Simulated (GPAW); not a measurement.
Runs of GPAW 26.7.0 on GaGe3. It takes space group Fm-3m (No. 225, cubic). The conventional cell has a = 6.774 Å, b = 6.774 Å, c = 6.774 Å, α = 90.00°, β = 90.00°, γ = 90.00°. Around Ge (site symmetry m-3m) lie 8 Ge at 2.93 Å. Ge (site symmetry -43m) is surrounded by 4 Ge at 2.93 Å and 4 Ga at 2.93 Å. Around Ga (site symmetry m-3m) lie 8 Ge at 2.93 Å. The cell comes from a database or a generator and needn't be the stable form of this composition.

```tsv
task	level	spin	cell	optimizer	fmax	max steps	convergence	band path	gap on the mesh (eV)	pressure (GPa)	relaxed volume (Å³/atom)
relaxation of cell and atoms	PBEsol+D3(BJ)+ATM	off	relaxed	BFGS	0.02 eV/Å	60	density=1e-05 forces=0.0001	-	none	-0.2	(b)
relaxation of cell and atoms	PBEsol	off	relaxed	BFGS	0.02 eV/Å	60	density=1e-05 forces=0.0001	-	none	0.0	18.26
band structure	PBEsol	off	as given	-	-	-	-	GXWKGLUWLK,UX	-	-4.1	-
relaxation of cell and atoms	PBEsol+D4	off	relaxed	BFGS	0.02 eV/Å	60	density=1e-05 forces=0.0001	-	none	-0.1	17.81
band structure	PBEsol	SOC, no magnetisation	as given	-	-	-	-	GXWKGLUWLK,UX	-	-4.1	-
relaxation of cell and atoms	PBEsol+D3(BJ)	off	relaxed	BFGS	0.02 eV/Å	60	density=1e-05 forces=0.0001	-	none	0.0	17.56
relaxation of cell and atoms	PBEsol+D3	off	relaxed	BFGS	0.02 eV/Å	60	density=1e-05 forces=0.0001	-	none	-0.1	(a)
```

Alike in all rows: potentials or basis PAW data sets generated in the run's folder for this functional, pw; k mesh 7 × 7 × 7; cutoff (eV) 600; smearing fermi-dirac 0.05 eV.

Question: Fill in the values left out.

Answer: (a) 17.88; (b) 17.67.

Caveats: the real-space grid changes only in steps as the cell moves (some runs); pairwise dispersion overbinds metals, which lowers pressure and volume (some runs); spin-orbit coupling was added after a scalar SCF, so levels and gaps hold it while energy, forces, pressure and moments don't (some runs); this program's spin-orbit splittings come out too wide for heavy elements (some runs).

A k mesh can miss the band edges, and rows without SOC leave out spin-orbit coupling on Ga, Ge.

A gap of «none» marks a metal or a gap under the smearing width.

Run times: 7 timed runs behind this (inputs of 4 atoms) needed 92 s to 3.5 min of wall time each (median 2 min), on one thread of Arm Neoverse N1 or Arm Neoverse V1. Among them: PBEsol band structure (2 runs), 92 to 93 s each; PBEsol+D3 cell relaxation, 2 min; PBEsol cell relaxation, 2 min; PBEsol+D3(BJ) cell relaxation, 2.4 min; PBEsol+D4 cell relaxation, 3.5 min. This isn't a like-for-like benchmark. The hosts were shared with other jobs.
